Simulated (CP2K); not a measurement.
# A workflow on C5H10O2 (isovaleric acid)

We compute a geometry optimisation (PM3), then molecular dynamics (PM3) of C5H10O2 (isovaleric acid). 

Program for the calculation: CP2K 2026.2.

**Experimental background.**

From CRC Handbook of Chemistry and Physics, for the gas at 298.15 K: heat of formation -121.9 kcal/mol.

How close the calculation comes is told at the end.

### Step 1. Starting point

The species is C5H10O2 (17 atoms), typed as a singlet with charge 0. As SMILES, `CC(C)CC(=O)O`. The shape is that of a GFN2-xTB optimisation. The run starts from this shape.

Bond lengths: C1–C2 1.526 Å, C2–C3 1.526 Å, C2–C4 1.539 Å, C4–C5 1.505 Å, C5–O6 1.201 Å, C5–O7 1.341 Å, C1–H8 1.088 Å, C1–H9 1.087 Å, C1–H10 1.088 Å, C2–H11 1.095 Å, C3–H12 1.087 Å, C3–H13 1.088 Å, C3–H14 1.087 Å, C4–H15 1.090 Å, C4–H16 1.091 Å, O7–H17 0.970 Å. Some angles: C1–C2–C3 110.6°, C1–C2–C4 109.9°, C3–C2–C4 110.5°, C2–C4–C5 111.0°, C4–C5–O6 126.1°, C4–C5–O7 111.7°, O6–C5–O7 122.2°, C1–C2–H11 108.8°, C3–C2–H11 109.1°, C4–C2–H11 108.0°.

### Step 2. A structure relaxation at PM3 (run 1)

molecule.inp

```
&FORCE_EVAL
  METHOD QS
  &DFT
    &QS
      METHOD PM3
      EPS_DEFAULT 1.0E-10
      &SE
        &COULOMB
          CUTOFF [angstrom] 50
          RC_RANGE [angstrom] 0
        &END COULOMB
        &EXCHANGE
          CUTOFF [angstrom] 50
          RC_RANGE [angstrom] 0
        &END EXCHANGE
      &END SE
    &END QS
    &POISSON
      PERIODIC NONE
      POISSON_SOLVER ANALYTIC
    &END POISSON
    &SCF
      SCF_GUESS ATOMIC
      EPS_SCF 1.0E-07
      MAX_SCF 80
      ADDED_MOS 2
      &DIAGONALIZATION
        ALGORITHM STANDARD
      &END DIAGONALIZATION
      &MIXING
        METHOD DIRECT_P_MIXING
        ALPHA 0.4
      &END MIXING
    &END SCF
    &PRINT
      &MOMENTS
        PERIODIC F
        REFERENCE COM
        MAX_MOMENT 1
      &END MOMENTS
      &MULLIKEN OFF
      &END MULLIKEN
      &HIRSHFELD OFF
      &END HIRSHFELD
    &END PRINT
  &END DFT
  &SUBSYS
    &CELL
      ABC 15.7 16.7 17.2
      PERIODIC NONE
    &END CELL
    &COORD
      C     -0.112230    -1.604720    -1.165560
      C      0.276250    -0.481700    -0.208530
      C      1.176990     0.531450    -0.908960
      C     -0.989570     0.207150     0.332080
      C     -0.646760     1.190470     1.417960
      O     -0.712920     2.387240     1.336960
      O     -0.233650     0.572160     2.534120
      H     -0.722300    -2.350460    -0.661020
      H      0.778560    -2.095240    -1.550740
      H     -0.676570    -1.208960    -2.007200
      H      0.815910    -0.913410     0.640950
      H      1.451260     1.339640    -0.234990
      H      0.664650     0.964210    -1.765550
      H      2.087670     0.051250    -1.259280
      H     -1.500460     0.736450    -0.472310
      H     -1.654740    -0.546790     0.756000
      H     -0.002090     1.221250     3.216080
    &END COORD
    &TOPOLOGY
      &CENTER_COORDINATES
      &END CENTER_COORDINATES
    &END TOPOLOGY
  &END SUBSYS
&END FORCE_EVAL
&MOTION
  &GEO_OPT
    OPTIMIZER BFGS
    MAX_ITER 100
    MAX_FORCE 4.5E-04
    RMS_FORCE 3.0E-04
  &END GEO_OPT
  &PRINT
    &TRAJECTORY
      &EACH
        GEO_OPT 1
      &END EACH
    &END TRAJECTORY
    &FORCES ON
      &EACH
        GEO_OPT 1
      &END EACH
    &END FORCES
    &RESTART OFF
    &END RESTART
    &RESTART_HISTORY OFF
    &END RESTART_HISTORY
  &END PRINT
&END MOTION
&GLOBAL
  PROJECT molecule
  RUN_TYPE GEO_OPT
  PRINT_LEVEL LOW
&END GLOBAL
```

Run with:

```bash
$ OMP_NUM_THREADS=1 cp2k.psmp molecule.inp > molecule.out
```

What it wrote, shortened:

```text
CP2K| version string:                                       CP2K version 2026.2
[...]
 GLOBAL| Method name                                                        CP2K
[...]
 GLOBAL| Run type                                                        GEO_OPT
[...]
  *** SCF run converged in    19 steps ***
[...]
 OPT| Total energy [hartree]                                      -49.0765556793
[...]
  *** SCF run converged in    10 steps ***
[...]
 SE_DIPOLE| Moment [Debye]         -0.18222092       1.85412261       0.37170817
 SE_DIPOLE| Derivative [a.u.]       0.00000000       0.00000000       0.00000000
 ENERGY| Total FORCE_EVAL ( QS ) energy [hartree]            -49.076556977044973
[...]
```

Wall time 0.83 s (1 thread of Arm Neoverse V1, shared host).

Steps, from the record of the run:

```csv
step,energy from the first frame kept (eV),largest force (eV/Å)
1,0.0000,0.5262
2,-0.0129,0.3655
3,-0.0179,0.1505
4,-0.0204,0.0865
5,-0.0217,0.0885
6,-0.0227,0.0628
7,-0.0232,0.0287
8,-0.0236,0.0531
9,-0.0240,0.0735
10,-0.0243,0.0527
11,-0.0245,0.0217
12,-0.0245,0.0152
13,-0.0245,0.0164
14,-0.0245,0.0164
```

After the run. Bond lengths: C1–C2 1.521 Å, C2–C3 1.520 Å, C2–C4 1.531 Å, C4–C5 1.508 Å, C5–O6 1.218 Å, C5–O7 1.355 Å, C1–H8 1.098 Å, C1–H9 1.098 Å, C1–H10 1.099 Å, C2–H11 1.118 Å, C3–H12 1.098 Å, C3–H13 1.099 Å, C3–H14 1.098 Å, C4–H15 1.109 Å, C4–H16 1.109 Å, O7–H17 0.952 Å. Some angles: C1–C2–C3 110.1°, C1–C2–C4 109.6°, C3–C2–C4 111.1°, C2–C4–C5 112.3°, C4–C5–O6 128.9°, C4–C5–O7 115.8°, O6–C5–O7 115.4°, C1–C2–H11 108.5°, C3–C2–H11 108.8°, C4–C2–H11 108.7°.

### Step 3. Molecular dynamics at PM3 (NVT dynamics, thermostat NOSE) (run 2)

job.inp

```
&FORCE_EVAL
  METHOD Quickstep
  &DFT
    CHARGE 0
    MULTIPLICITY 1
    &QS
      METHOD PM3
      EPS_DEFAULT 1.0E-10
      &SE
        &COULOMB
          CUTOFF [angstrom] 50
          RC_RANGE [angstrom] 0
        &END COULOMB
        &EXCHANGE
          CUTOFF [angstrom] 50
          RC_RANGE [angstrom] 0
        &END EXCHANGE
      &END SE
    &END QS
    &POISSON
      PERIODIC NONE
      POISSON_SOLVER ANALYTIC
    &END POISSON
    &SCF
      SCF_GUESS ATOMIC
      EPS_SCF 1.0E-07
      MAX_SCF 80
      ADDED_MOS 2
      &DIAGONALIZATION
        ALGORITHM STANDARD
      &END DIAGONALIZATION
      &MIXING
        METHOD DIRECT_P_MIXING
        ALPHA 0.4
      &END MIXING
    &END SCF
    ! extra output
    &PRINT
      &MOMENTS
        PERIODIC F
        REFERENCE COM
        MAX_MOMENT 1
      &END MOMENTS
      &MULLIKEN OFF
      &END MULLIKEN
      &HIRSHFELD OFF
      &END HIRSHFELD
    &END PRINT
  &END DFT
  ! structure
  &SUBSYS
    ! vacuum box
    &CELL
      ABC [angstrom] 15.8 16.7 17.3
      PERIODIC NONE
    &END CELL
    &COORD
      C      7.518684     6.733093     6.825909
      C      7.921257     7.848789     7.777871
      C      8.817768     8.847060     7.063606
      C      6.666577     8.529920     8.329607
      C      6.982799     9.501547     9.438264
      O      6.897359    10.716513     9.436985
      O      7.398080     8.949821    10.603883
      H      6.901393     5.976088     7.326962
      H      8.402491     6.222708     6.421431
      H      6.942757     7.116950     5.972864
      H      8.488818     7.400368     8.629995
      H      9.117925     9.666317     7.729901
      H      8.313815     9.295967     6.196851
      H      9.733796     8.365059     6.698341
      H      6.133573     9.063376     7.516638
      H      5.959825     7.767535     8.715148
      H      7.573187     9.636257    11.240344
    &END COORD
    &TOPOLOGY
      &CENTER_COORDINATES
      &END CENTER_COORDINATES
    &END TOPOLOGY
  &END SUBSYS
&END FORCE_EVAL

&MOTION
  &MD
    ENSEMBLE NVT
    STEPS 50
    TIMESTEP 0.5
    TEMPERATURE 800
    &THERMOSTAT
      TYPE NOSE
      REGION GLOBAL
      &NOSE
        LENGTH 3
        TIMECON [fs] 50
      &END NOSE
    &END THERMOSTAT
  &END MD
  &PRINT
    &TRAJECTORY
      &EACH
        MD 1
      &END EACH
    &END TRAJECTORY
    &FORCES ON
      &EACH
        MD 1
      &END EACH
    &END FORCES
    &RESTART OFF
    &END RESTART
    &RESTART_HISTORY OFF
    &END RESTART_HISTORY
  &END PRINT
&END MOTION

&GLOBAL
  PROJECT_NAME job
  RUN_TYPE MD
  PRINT_LEVEL LOW
  SEED 5209
&END GLOBAL
```

Run with:

```bash
$ OMP_NUM_THREADS=1 cp2k.psmp -i job.inp > job.out 2>&1
```

What it wrote, shortened:

```text
CP2K| version string:                                       CP2K version 2026.2
[...]
 GLOBAL| Method name                                                        CP2K
[...]
 GLOBAL| Run type                                                             MD
[...]
 SE_DIPOLE| Moment [Debye]         -0.32042772       1.89895385       0.58941501
[... 192 lines left out ...]
 SE_DIPOLE| Dipole type                                             non-periodic
[...]
  *** SCF run converged in    15 steps ***
[...]
  *** SCF run converged in    14 steps ***
[...]
```

Wall time 2.2 s (1 thread of Arm Neoverse V1, shared host).

Steps, from the record of the run:

```
step  potential energy change (eV)  largest force (eV/Å)  temperature (K)
   0                        0.0000                0.0163              800
   3                        0.3776                2.6911              615
   6                        0.7906                3.4754              409
   9                        0.7982                3.8870              406
  12                        0.9653                4.2264              324
  15                        1.2634                4.2834              176
  18                        1.1657                4.2775              229
  21                        0.6272                3.4013              508
  24                        0.4964                2.4194              585
  27                        0.6591                3.0863              512
  30                        0.5749                2.9240              562
  33                        0.6618                3.5742              526
  36                        1.0096                3.9028              356
  39                        1.2044                3.7783              262
  42                        1.0019                3.4690              369
  45                        0.8933                3.1169              433
  48                        0.9682                3.4222              405
  50                        0.9023                3.2339              444
```

### Step 4. Summary of results

| quantity | value |
| --- | --- |
| run 1, PM3: total energy at the end | -49.07656 Eh |
| run 1, PM3: dipole moment | 1.90 D |
| run 1, PM3: heat of formation | -116.7 kcal/mol |
| run 2, PM3: potential energy of the last frame | -49.04340 Eh |

In words: The optimisation (run 1, PM3) took 13 steps. At PM3: The measured heat of formation at 298 K is -121.9 kcal/mol (CRC Handbook of Chemistry and Physics); the method is off by +5.2 kcal/mol.
